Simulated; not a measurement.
# NiS: magnetic states

The task, for NiS: compare magnetic states; the runs are single point and relaxing cell and atoms.

Computed with an electronic-structure code (DFT PBEsol+U, scalar-relativistic, plane waves, PAW, unless a step's input says otherwise).

**Experimental background.**

NiS, hexagonal NiAs-type phase

Q: Which phase is meant, and what is its c axis?
A: The NiAs-type form (P6₃/mmc), which is metastable at room temperature, where millerite is the stable form. A value quoted from earlier work gives c = 5.351 Å at room temperature, in the metallic state [1]. Cooling into the antiferromagnetic state lengthens c by about 1% [2], so a calculation for that state should not be judged against the room-temperature cell.

Q: When does the metal become a nonmetal?
A: At 246 K in polycrystalline Ni₀.₉₉₅S and 161 K in Ni₀.₉₈S [2]. Nickel vacancies lower the transition sharply; the two compositions were themselves estimated from these temperatures, using an earlier diagram [2]. Antiferromagnetic order sets in at the transition, according to earlier work cited there [2].

Q: How large is the gap?
A: Below the transition, the optical conductivity of both vacancy-containing samples has its onset near 0.15 eV, with a small Drude-like rise remaining at lower energy [2]. This is an onset read from the spectrum, not the gap of a stoichiometric crystal. The source treats it as a charge-transfer gap [2].

Q: Where do the valence and conduction states lie?
A: In the metallic phase, X-ray photoemission from polycrystalline NiS shows mainly Ni 3d states about 1.3 eV below the Fermi level, S 3p states near 4 eV and a further structure near 7 eV that the source's band calculation lacks [1]. Inverse photoemission places an empty e_g peak about 0.7 eV above the Fermi level [1]. Resolution is about 0.8 eV [1].

Q: And the core levels?
A: The Ni 2p₃/₂ and 2p₁/₂ binding energies are 853.4 and 870.7 eV, both with pronounced satellites [1]. These energies include relaxation around the core hole, which ground-state eigenvalues omit.

Sources

[1] "Electronic structure of NiS_{1-x}Se_x" (2000, arXiv:cond-mat/0004254)
[2] "Optical study of the metal-nonmetal transition in NiS" (1998, arXiv:cond-mat/9811329)

Compared below:

“Phonons and Anisotropic Thermal Expansion Behaviour of NiX (X = S, Se, Te)”, 2019, arxiv:1902.08005 quotes, for a bulk crystal of NiS at 293 K: lattice constant a 3.4395 Å.

“Electronic structure of NiS1-xSex”, 2000, arxiv:cond-mat/0004254 quotes, for a bulk crystal of NiS at 300 K: lattice constant c 5.351 Å.

The results are compared with them further down.

## 1. The structure to begin with

It takes space group P6_3/mmc (No. 194, hexagonal). The conventional cell has a = 3.425 Å, b = 3.425 Å, c = 5.340 Å, α = 90.00°, β = 90.00°, γ = 120.00°. Ni (site symmetry -3m) has 6 S at 2.39 Å and 2 Ni at 2.67 Å as nearest neighbours. S (site symmetry -6m2) is surrounded by 6 Ni at 2.39 Å.

Structure file:

```cif
data_structure
_symmetry_space_group_name_H-M 'P6_3/mmc'
_symmetry_Int_Tables_number 194
_cell_length_a 3.4250
_cell_length_b 3.4250
_cell_length_c 5.3400
_cell_angle_alpha 90.000
_cell_angle_beta 90.000
_cell_angle_gamma 120.000
_cell_volume 54.25
loop_
_atom_site_label
_atom_site_type_symbol
_atom_site_symmetry_multiplicity
_atom_site_Wyckoff_symbol
_atom_site_fract_x
_atom_site_fract_y
_atom_site_fract_z
_atom_site_occupancy
Ni1 Ni 2 a 0.00000 0.00000 0.00000 1
S1 S 2 c 0.33333 0.66667 0.25000 1
```

The structure rests on an entry of the Crystallography Open Database; cell or positions may have been set otherwise for this series.

## 2. Single point: NiS, moments +−

input.yaml reads:

```yaml
crystal:
  lattice:
    - [3.425, 0.0, 0.0]
    - [-1.7125, 2.966137008, 0.0]
    - [0.0, 0.0, 5.34]
  atoms:
    - { symbol: Ni, position: [0.0, 0.0, 0.0], spin: 1.5 }
    - { symbol: Ni, position: [0.0, 0.0, 0.5], spin: -1.5 }
    - { symbol: S, position: [0.3333333333, 0.6666666667, 0.25] }
    - { symbol: S, position: [0.6666666667, 0.3333333333, 0.75] }
magnetization:
  spin_polarized: true
scf:
  occupations: { method: gaussian, width: 0.02 }
output:
  forces: true
  stress: true
  populations: true
  write_density: true
  write_potential: true
  elf: true
  volumetric_format: npy
hamiltonian:
  hubbard: { sites: [{ species: Ni, l: d, u_eff: 1.0 }] }
  xc: pbesol
kpoints:
  mp_grid: { grid: [16, 16, 10] }
```

On the command line:

```bash
> dft run input.yaml --threads 2 --pin off --max-ram 6144MiB --backend cpu --events-out ev --progress --plain --runs-dir out
```

The program printed:

```text
Warning: RAYON_NUM_THREADS=2 ignored (pool sized by the plan → 2); use --threads N
Ni: projections on atomic orbitals take those of the free atom [Ne] 3s2 3p6 3d8 4s2, of charge +0.00 (hamiltonian.pseudopotentials.projection_atoms); the dataset's partial waves leave at most 1.6e-6 of an orbital's norm unspanned inside its sphere
S: projections on atomic orbitals take those of the free atom [Ne] 3s2 3p4, of charge +0.00 (hamiltonian.pseudopotentials.projection_atoms); the dataset's partial waves leave at most 1.6e-7 of an orbital's norm unspanned inside its sphere
Engine: dft, x86_64-unknown-linux-gnu
Pseudopotentials: kind: paw
Pseudopotential: Ni, paw, valence charge 18, recommended cutoff 420 eV (normal), Ni.paw
Pseudopotential: S, paw, valence charge 6, recommended cutoff 420 eV (normal), S.paw
Functional definition: PBEsol
  exchange = pbesol_x
  correlation = pbesol_c
Crystal: 4 atoms, lattice volume = 54.249 Å³
Basis set: ecut = 420 eV, 1085 PW (Γ), exchange–correlation on 48×48×72 points (8 copies of the dense FFT grid, shifted against one another)
Bands: 31, of which v1, the nominal top of the filled ones, is band 24 counted from 1 (23 counted from 0)
Symmetry: 12 space group operations
Space group: P-3m1 (ITA 164), of the structure as read, at distance tolerance 3.8e-5 Å
Magnetic group: BNS 194.269 (UNI 1499), of the structure as read, at distance tolerance 3.8e-5 Å
k-points: 264 of 2560
Non-local potential: Ni, projectors of the file, l = 0: 3, l = 1: 2, l = 2: 3, l = 3: 1
Non-local potential: S, projectors of the file, l = 0: 2, l = 1: 2, l = 2: 2
PAW form: soft (Blöchl's): semilocal exchange-correlation on the pseudo side does not see the compensation charge
PAW frozen core: Ni, regenerated for the run's functional, and the local potential with it (the file was generated under x = pbe(κ = 0.804, μ = 0.2195149727645171), c = pbe(β = 0.06672455060314922))
PAW frozen core: S, regenerated for the run's functional, and the local potential with it (the file was generated under x = pbe(κ = 0.804, μ = 0.2195149727645171), c = pbe(β = 0.06672455060314922))
PAW one-centre angular grid: Ni, 590 points (default); XC on 64 Gauss nodes
PAW one-centre angular grid: S, 110 points (default); XC on 64 Gauss nodes
Initial density: superposition of atomic densities (chi_scale 0.1, normalization cell)
Starting moments: Σ|m| = 3 μB on 2 of 4 sites
Starting magnetic order: altermagnet, g-wave, bulk spin-momentum locking; spin-degenerate planes through Γ normal to [0 0 1], [1 -1 0], [1 2 0], [2 1 0] of the run's lattice
Initial wavefunctions: pseudopotential atomic-orbital guess
Functional: x = pbesol(κ = 0.804, μ = 0.12345679012345678), c = pbesol(β = 0.046)
SCF iter   1: F=—  HF=-13380.633607 eV  |F-HF|=—  |Δ(HF+E_count)|=         —  Δρ=1.07e-1 (↑1.07e-1 ↓1.07e-1)  dr2=8.80e0  dr2_m=3.16e0  M=-0.000 μB ∫|m|=1.118 μB  β_m=0.30  ethr=3.10e-3  ⟨swp⟩=5.0  Hψ=63545  notcnv=0
preconditioner: auto → Kerker (q_TF=auto, 2.673 Å⁻¹)  [metal: Δε(μ)=0.010 eV  Ē_g=9.705 eV  σ=0.020 eV  W_gap=0.27  n_scr=22 (ndim 8)  ℏωp=28.5 eV  f_vac=0.000  D(μ)=2.05/eV (n_scr^D=22)]
spin=Collinear: Kerker preconditioning applied to the charge; magnetization (m = ρ↑ − ρ↓) channel mixes plain (no charge-response kernel on spin).
SCF iter   2: F=—  HF=-13380.112108 eV  |F-HF|=—  |Δ(HF+E_count)|=   5.21e-1  Δρ=4.25e-2 (↑4.25e-2 ↓4.25e-2)  dr2=3.36e-1  dr2_m=6.61e-1  M=0.000 μB ∫|m|=1.575 μB  β_m=0.30  ethr=3.10e-3  ⟨swp⟩=3.0  Hψ=36710  notcnv=0  defer=1178
SCF iter   3: F=—  HF=-13380.134415 eV  |F-HF|=—  |Δ(HF+E_count)|=   2.23e-2  Δρ=3.59e-2 (↑3.59e-2 ↓3.59e-2)  dr2=4.31e-1  dr2_m=5.21e-1  M=-0.000 μB ∫|m|=1.434 μB  β_m=0.30  ethr=7.00e-4  ⟨swp⟩=2.3  Hψ=30488  notcnv=0  defer=1166
SCF iter   4: F=—  HF=-13380.093494 eV  |F-HF|=—  |Δ(HF+E_count)|=   4.09e-2  Δρ=1.89e-2 (↑1.89e-2 ↓1.89e-2)  dr2=1.46e-1  dr2_m=1.34e-1  M=0.000 μB ∫|m|=1.596 μB  β_m=1.00  ethr=7.00e-4  ⟨swp⟩=2.3  Hψ=25262  notcnv=0  defer=1166
SCF iter   5: F=—  HF=-13380.130543 eV  |F-HF|=—  |Δ(HF+E_count)|=   3.70e-2  Δρ=5.00e-3 (↑5.00e-3 ↓4.99e-3)  dr2=4.29e-2  dr2_m=5.60e-4  M=-0.000 μB ∫|m|=1.610 μB  β_m=0.30  ethr=3.05e-4  ⟨swp⟩=2.0  Hψ=23114  notcnv=0  defer=1154
SCF iter   6: F=—  HF=-13380.155182 eV  |F-HF|=—  |Δ(HF+E_count)|=   2.46e-2  Δρ=3.40e-3 (↑3.40e-3 ↓2.95e-3)  dr2=2.98e-3  dr2_m=3.61e-3  M=0.002 μB ∫|m|=1.568 μB  β_m=0.30  ethr=8.94e-5  ⟨swp⟩=2.1  Hψ=25738  notcnv=0  defer=1154
Mixer restart at iter 6: flushing history
spin-set hold released at iteration 6 (site moments contracting): the magnetisation degrees of freedom join the quasi-Newton model from the next iteration; the mixer history was flushed
SCF iter   7: F=—  HF=-13380.170846 eV  |F-HF|=—  |Δ(HF+E_count)|=   1.57e-2  Δρ=2.58e-3 (↑1.74e-3 ↓2.58e-3)  dr2=8.96e-4  dr2_m=2.02e-3  M=-0.002 μB ∫|m|=1.568 μB  β_m=0.65  ethr=6.21e-6  ⟨swp⟩=2.4  Hψ=25726  notcnv=0  defer=1154
SCF iter   8: F=—  HF=-13380.198223 eV  |F-HF|=—  |Δ(HF+E_count)|=   2.74e-2  Δρ=1.28e-2 (↑1.28e-2 ↓6.96e-3)  dr2=1.65e-1  dr2_m=6.15e-3  M=0.038 μB ∫|m|=1.530 μB  β_m=0.42  ethr=1.87e-6  ⟨swp⟩=2.8  Hψ=32774  notcnv=0  defer=1154  recentre
SCF iter   9: F=—  HF=-13380.189331 eV  |F-HF|=—  |Δ(HF+E_count)|=   8.89e-3  Δρ=3.22e-3 (↑1.32e-3 ↓3.22e-3)  dr2=8.55e-3  dr2_m=5.60e-4  M=-0.010 μB ∫|m|=1.547 μB  β_m=0.34  ethr=1.87e-6  ⟨swp⟩=2.4  Hψ=34795  notcnv=0  defer=1157
[... 9 lines left out ...]
SCF 1 converged in 18 iterations: F = -13380.188906 eV  dr2 = 3.53e-9
Bands: 32, of which v1, the nominal top of the filled ones, is band 24 counted from 1 (23 counted from 0)
Symmetry: 1 space group operations
k-points: 1284 of 2560 (time reversal used)
Starting moments: Σ|m| = 4 μB on 2 of 4 sites
[... 1 line left out ...]
preconditioner: auto → Kerker (q_TF=auto, 2.673 Å⁻¹)  [metal: Δε(μ)=0.001 eV  Ē_g=10.295 eV  σ=0.020 eV  W_gap=0.04  n_scr=22 (ndim 8)  ℏωp=28.5 eV  f_vac=0.000  D(μ)=1.89/eV (n_scr^D=22)]
spin=Collinear: Kerker preconditioning applied to the charge; magnetization (m = ρ↑ − ρ↓) channel mixes plain (no charge-response kernel on spin).
[... 4 lines left out ...]
SCF iter   6: F=—  HF=-13380.188910 eV  |F-HF|=—  |Δ(HF+E_count)|=   3.24e-4  Δρ=2.46e-3 (↑2.46e-3 ↓1.19e-3)  dr2=4.47e-3  dr2_m=5.97e-4  M=0.003 μB ∫|m|=1.628 μB  β_m=0.94  ethr=2.56e-5  ⟨swp⟩=2.0  Hψ=111252  notcnv=0  defer=6782
SCF iter   7: F=—  HF=-13380.190666 eV  |F-HF|=—  |Δ(HF+E_count)|=   1.76e-3  Δρ=6.07e-3 (↑2.91e-3 ↓6.07e-3)  dr2=3.49e-2  dr2_m=1.58e-3  M=-0.015 μB ∫|m|=1.616 μB  β_m=0.59  ethr=9.32e-6  ⟨swp⟩=2.0  Hψ=112905  notcnv=0  defer=6782  recentre
SCF iter   8: F=—  HF=-13380.188865 eV  |F-HF|=—  |Δ(HF+E_count)|=   1.80e-3  Δρ=1.15e-3 (↑1.15e-3 ↓6.33e-4)  dr2=7.98e-4  dr2_m=2.08e-4  M=0.001 μB ∫|m|=1.616 μB  β_m=0.69  ethr=9.32e-6  ⟨swp⟩=2.0  Hψ=111615  notcnv=0  defer=6782
SCF iter   9: F=—  HF=-13380.188870 eV  |F-HF|=—  |Δ(HF+E_count)|=   4.59e-6  Δρ=2.85e-4 (↑2.85e-4 ↓2.28e-4)  dr2=1.82e-5  dr2_m=2.73e-5  M=0.000 μB ∫|m|=1.605 μB  β_m=0.85  ethr=1.66e-6  ⟨swp⟩=2.2  Hψ=97877  notcnv=0  defer=6782
SCF iter  10: F=—  HF=-13380.188896 eV  |F-HF|=—  |Δ(HF+E_count)|=   2.61e-5  Δρ=2.70e-4 (↑1.37e-4 ↓2.70e-4)  dr2=2.33e-5  dr2_m=1.57e-5  M=-0.000 μB ∫|m|=1.593 μB  β_m=0.92  ethr=3.79e-8  ⟨swp⟩=2.0  Hψ=121346  notcnv=0  defer=6782
SCF iter  11: F=—  HF=-13380.188907 eV  |F-HF|=—  |Δ(HF+E_count)|=   1.09e-5  Δρ=1.48e-4 (↑1.48e-4 ↓8.42e-5)  dr2=1.56e-5  dr2_m=2.19e-6  M=0.000 μB ∫|m|=1.583 μB  β_m=0.96  ethr=3.79e-8  ⟨swp⟩=2.0  Hψ=116222  notcnv=0  defer=6782
SCF iter  12: F=—  HF=-13380.188906 eV  |F-HF|=—  |Δ(HF+E_count)|=   7.19e-7  Δρ=2.87e-5 (↑2.87e-5 ↓1.09e-5)  dr2=6.02e-7  dr2_m=7.31e-8  M=0.000 μB ∫|m|=1.582 μB  β_m=0.98  ethr=3.26e-8  ⟨swp⟩=2.1  Hψ=96204  notcnv=0  defer=6782
SCF iter  13: F=—  HF=-13380.188906 eV  |F-HF|=—  |Δ(HF+E_count)|=   1.05e-7  Δρ=1.74e-5 (↑1.31e-5 ↓1.74e-5)  dr2=4.04e-7  dr2_m=1.35e-8  M=-0.000 μB ∫|m|=1.581 μB  β_m=0.99  ethr=1.25e-9  ⟨swp⟩=2.1  Hψ=109122  notcnv=0  defer=6782
SCF iter  14: F=—  HF=-13380.188906 eV  |F-HF|=—  |Δ(HF+E_count)|=   8.76e-9  Δρ=9.93e-6 (↑8.27e-6 ↓9.93e-6)  dr2=1.39e-7  dr2_m=3.38e-9  M=-0.000 μB ∫|m|=1.581 μB  β_m=0.65  ethr=8.42e-10  ⟨swp⟩=1.0  Hψ=75394  notcnv=0  defer=6782
SCF iter  15: F=-13380.188906 eV  HF=-13380.188906 eV  |F-HF|=9.80e-9  |Δ(HF+E_count)|=   6.78e-9  Δρ=3.38e-6 (↑3.38e-6 ↓1.71e-6)  dr2=1.09e-8  dr2_m=7.64e-10  M=0.000 μB ∫|m|=1.581 μB  ethr=2.08e-10  ⟨swp⟩=12.2  Hψ=507461  notcnv=0
SCF 2 converged in 15 iterations: F = -13380.188906 eV  dr2 = 1.09e-8
an SCF from antiferromagnetic starting moments (2.00, -2.00, 0.00, 0.00 Bohr magnetons, atom by atom) closed no lower than the state that the run had reached (+0.00 meV in free energy), which stands
SCF converged after 18 iterations
Magnetization: 0.0000 μB (24.0000 up, 24.0000 down)
Absolute magnetization: 1.5822 μB (∫|ρ↑−ρ↓|, with the PAW one-centre terms)
Spin contamination: 0.6819 ħ² per cell (⟨S²⟩ above its minimum at these occupations)
Per-site moments (μB) at R_I (Å): [(0.6710442382001336, 0.9841763609148465), (-0.671040973586268, 0.9841763609148465), (-3.793076765591722e-7, 0.9841763609148467), (-3.7930767625567225e-7, 0.9841763609148465)]
Free energy (F): -13380.188906 eV
Harris-Foulkes:  -13380.188906 eV  (|F-HF|=3.59e-9)
Internal energy: -13380.188457 eV  (E = F + TS)
E sigma→0 (E₀):  -13380.188682 eV
Entropy (-TS):   -0.000449 eV (-0.112 meV/atom)
Fermi energy:    12.820573 eV
--- Per-component energies (eV) ---
  E_band       = -704.252476
  E_kinetic    = 779.280133
  E_local      = -8977.421859  (includes V_loc(G=0)·N_el)
  E_nonlocal   = 1343.963759
  E_hartree    = 3811.481046
  E_xc         = -359.791749
  E_vxc        = -391.675215  (∫ρ·V_xc dr)
  E_hubbard    = 0.854115  (on-site DFT+U / exact-exchange correction)
  E_vhub       = -7.058051  (the Hubbard potential's part of the band-sum identity)
  E_paw        = -4368.046250  (= ΣΔE_a)
  E_vpaw       = -1074.297968  (= ΣTr[D̂ρ^β])
  E_aug_tail   = 0.000898  (compensation charges beyond the density's cutoff)
  E_ewald      = -5611.027025
  E_core_change = 0.518476  (= ΣΔE_core)
  E_smearing   = -0.000449  (= −TS)
  E_closure    = -0.000000  (closes the sum)
  Σ components = -13380.188906   (vs F -13380.188906, Δ=0.00e0)
--- Forces (eV/Å), atoms counted from 1 ---
  atom   1  Ni     0.00000000    -0.00000000     0.00000000
  atom   2  Ni     0.00000000    -0.00000000     0.00000000
  atom   3  S      0.00000000     0.00000000    -0.00000596
  atom   4  S     -0.00000000    -0.00000000     0.00000596
  max |Σ_I F_I| component: 1.85e-17 eV/Å
--- Stress (GPa, compression-positive) ---
       -4.714570       0.000000      -0.000000
       -0.000000      -4.714570      -0.000000
       -0.000000      -0.000000      -8.472866
  P = ⅓ Tr σ = -5.9673 GPa (-59.673 kbar)
--- Band table (eV; the first three rows and the last of 528) ---
  k-point 0 ↑: bands = ["-90.5627", "-89.7184", "-51.1566", "-51.0964", "-51.0964", "-50.3147", "-50.2841", "-50.2841", "-2.8332", "-0.5357", "5.0873", "7.9416", "7.9416", "9.2826", "9.9514", "9.9514", "10.2747", "10.2747", "11.1388", "11.1388", "11.3825", "11.3825", "12.0092", "12.0585", "14.3780", "14.3780", "16.4748", "17.1318", "19.5695", "19.5695", "22.9212"]
  k-point 1 ↑: bands = ["-90.5627", "-89.7184", "-51.1565", "-51.0964", "-51.0964", "-50.3148", "-50.2841", "-50.2841", "-2.7944", "-0.6279", "5.2380", "7.9699", "7.9699", "9.2781", "9.9587", "9.9587", "10.1483", "10.1483", "11.0071", "11.0071", "11.6459", "11.6459", "11.8211", "11.9933", "14.3433", "14.3433", "16.5683", "17.3169", "19.5849", "19.5849", "22.6165"]
  k-point 2 ↑: bands = ["-90.5627", "-89.7183", "-51.1563", "-51.0964", "-51.0964", "-50.3150", "-50.2840", "-50.2840", "-2.6792", "-0.8739", "5.6573", "8.0528", "8.0528", "9.2285", "9.8142", "9.8142", "10.0337", "10.0337", "10.8844", "10.8844", "11.3906", "11.8093", "12.0646", "12.0646", "14.2396", "14.2396", "16.8308", "17.7558", "19.6388", "19.6388", "21.8471"]
  k-point 263 ↓: bands = ["-90.5625", "-89.7181", "-51.1553", "-51.0990", "-51.0986", "-50.3152", "-50.2869", "-50.2865", "-0.4435", "-0.4383", "6.2499", "6.2593", "6.8131", "6.8187", "8.4356", "8.4427", "10.3780", "10.4330", "10.5121", "10.8681", "11.0937", "11.2913", "11.3615", "11.4941", "14.1497", "14.2103", "18.1802", "18.2031", "18.9815", "19.0256", "21.7316"]
Occupation matrices written to <dir>
--- Löwdin populations: 4 sites ---
  site symbol       q [e]    m [muB]
     0     Ni     17.3729     0.6403
     1     Ni     17.3729    -0.6403
     2      S      6.4148    -0.0000
     3      S      6.4148    -0.0000
  spilling = 0.008846 (of n_electrons = 48.000000)
```

It took 6.6 min on 2 threads of Intel Xeon Platinum 8375C at 2.90GHz (Ice Lake), shared host; peak memory 3.7 GiB.

Per atom:

| atom | moment in the atom's sphere (μB) | Löwdin electrons |
| --- | --- | --- |
| Ni1 | 0.67 | 17.37 |
| Ni2 | -0.67 | 17.37 |
| S3 | 0.00 | 6.41 |
| S4 | 0.00 | 6.41 |

The Löwdin counts miss 0.42 of the 48 electrons, which the atomic orbitals do not span, so they are no charges.

Density in a lattice plane of the grid's cell (edges 3.43 and 5.34 Å, at 0.000 of the third edge), which holds Ni.

Ten even steps from '0' (0.15 e/Å³) to '9' (60.75 e/Å³):
```
5310000000000013
1000000000000000
0000000000000000
0000000000000000
0000000000000000
0000000000000000
0000000000000000
1000000000000000
5310000000000013
9620000000000026
5310000000000013
1000000000000000
0000000000000000
0000000000000000
0000000000000000
0000000000000000
0000000000000000
1000000000000000
5310000000000013
9620000000000026
```
Columns run along the first of these edges and rows up along the second, over one cell in 16 and 20 even steps from the bottom left corner. Atoms in the plane (fractional): Ni at (0.00, 0.00), Ni at (0.00, 0.50).

ELF in the same plane.

Ten even steps from '0' (0.13) to '9' (0.73):
```
7632000111000236
4310013444310013
1100146787641001
0001368999863100
0012478999874210
0001368999863100
1100146777641001
4310013444310013
7632000111000236
9742100000001247
7632000111000236
4310013444310013
1100146777641001
0001368999863100
0012478999874210
0001368999863100
1100146787641001
4310013444310013
7632000111000236
9852100000001258
```
Columns run along the first of these edges and rows up along the second, over one cell in 16 and 20 even steps from the bottom left corner. Atoms in the plane (fractional): Ni at (0.00, 0.00), Ni at (0.00, 0.50).

Both are smooth fields of the valence electrons: close to the nuclei they are not physical.

Spin density (up less down) in a lattice plane of the grid's cell (edges 3.43 and 5.34 Å, at 0.000 of the third edge), which holds Ni.

Values in e/Å³, 12 rows by 8 columns:
```
 0.33  0.23  0.01 -0.01 -0.01 -0.01  0.01  0.22
 0.00  0.01 -0.01 -0.01  0.00 -0.01 -0.01  0.01
 0.00  0.00  0.00  0.00  0.00  0.00  0.00  0.00
 0.01  0.00  0.01  0.01  0.00  0.01  0.01  0.00
-0.35 -0.22 -0.01  0.01  0.01  0.01 -0.01 -0.21
-2.60 -0.51 -0.02  0.00  0.00  0.00 -0.02 -0.51
-0.35 -0.21 -0.01  0.01  0.01  0.01 -0.01 -0.22
 0.01  0.00  0.01  0.01  0.00  0.01  0.01  0.00
 0.00  0.00  0.00  0.00  0.00  0.00  0.00  0.00
 0.00  0.01 -0.01 -0.01  0.00 -0.01 -0.01  0.01
 0.33  0.22  0.01 -0.01 -0.01 -0.01  0.01  0.23
 2.87  0.51  0.01  0.00  0.00  0.00  0.01  0.51
```
Columns run along the first of these edges and rows up along the second, over one cell in 8 and 12 even steps from the bottom left corner. Atoms in the plane (fractional): Ni at (0.00, 0.00), Ni at (0.00, 0.50).

The highest ELF values outside the cores: 0.87 on the S–Ni line, 0.8 Å from S; 0.87 in the shell around S, 0.7 Å from S; 0.86 beside S, off the lines to its neighbours, 0.8 Å from S.

## 3. Single point: no spin

input.yaml reads:

```yaml
crystal:
  lattice:
    - [3.425, 0.0, 0.0]
    - [-1.7125, 2.966137008, 0.0]
    - [0.0, 0.0, 5.34]
  atoms:
    - { symbol: Ni, position: [0.0, 0.0, 0.0] }
    - { symbol: Ni, position: [0.0, 0.0, 0.5] }
    - { symbol: S, position: [0.3333333333, 0.6666666667, 0.25] }
    - { symbol: S, position: [0.6666666667, 0.3333333333, 0.75] }
scf:
  occupations: { method: gaussian, width: 0.02 }
output:
  forces: true
  stress: true
hamiltonian:
  hubbard: { sites: [{ species: Ni, l: d, u_eff: 1.0 }] }
  xc: pbesol
kpoints:
  mp_grid: { grid: [16, 16, 10] }
```

On the command line:

```bash
> dft run input.yaml --threads 2 --pin off --max-ram 6144MiB --backend cpu --events-out ev --progress --plain --runs-dir out
```

The program printed, shortened:

```text
[...]
SCF converged after 10 iterations
Free energy (F): -13380.161330 eV
[...]
E sigma→0 (E₀):  -13380.161027 eV
Entropy (-TS):   -0.000605 eV (-0.151 meV/atom)
Fermi energy:    12.807464 eV
[...]
--- Forces (eV/Å), atoms counted from 1 ---
  atom   1  Ni     0.00000000     0.00000000     0.00000000
  atom   2  Ni     0.00000000     0.00000000     0.00000000
  atom   3  S      0.00000000     0.00000000    -0.00000000
  atom   4  S     -0.00000000    -0.00000000     0.00000000
[...]
--- Stress (GPa, compression-positive) ---
       -7.176257      -0.000000       0.000000
       -0.000000      -7.176257      -0.000000
        0.000000      -0.000000     -11.497364
  P = ⅓ Tr σ = -8.6166 GPa (-86.166 kbar)
Occupation matrices written to <dir>
```

It took 13 s on 2 threads of Intel Xeon Platinum 8375C at 2.90GHz (Ice Lake), shared host; peak memory 0.69 GiB.

(Part 1 of 4 ends here.)
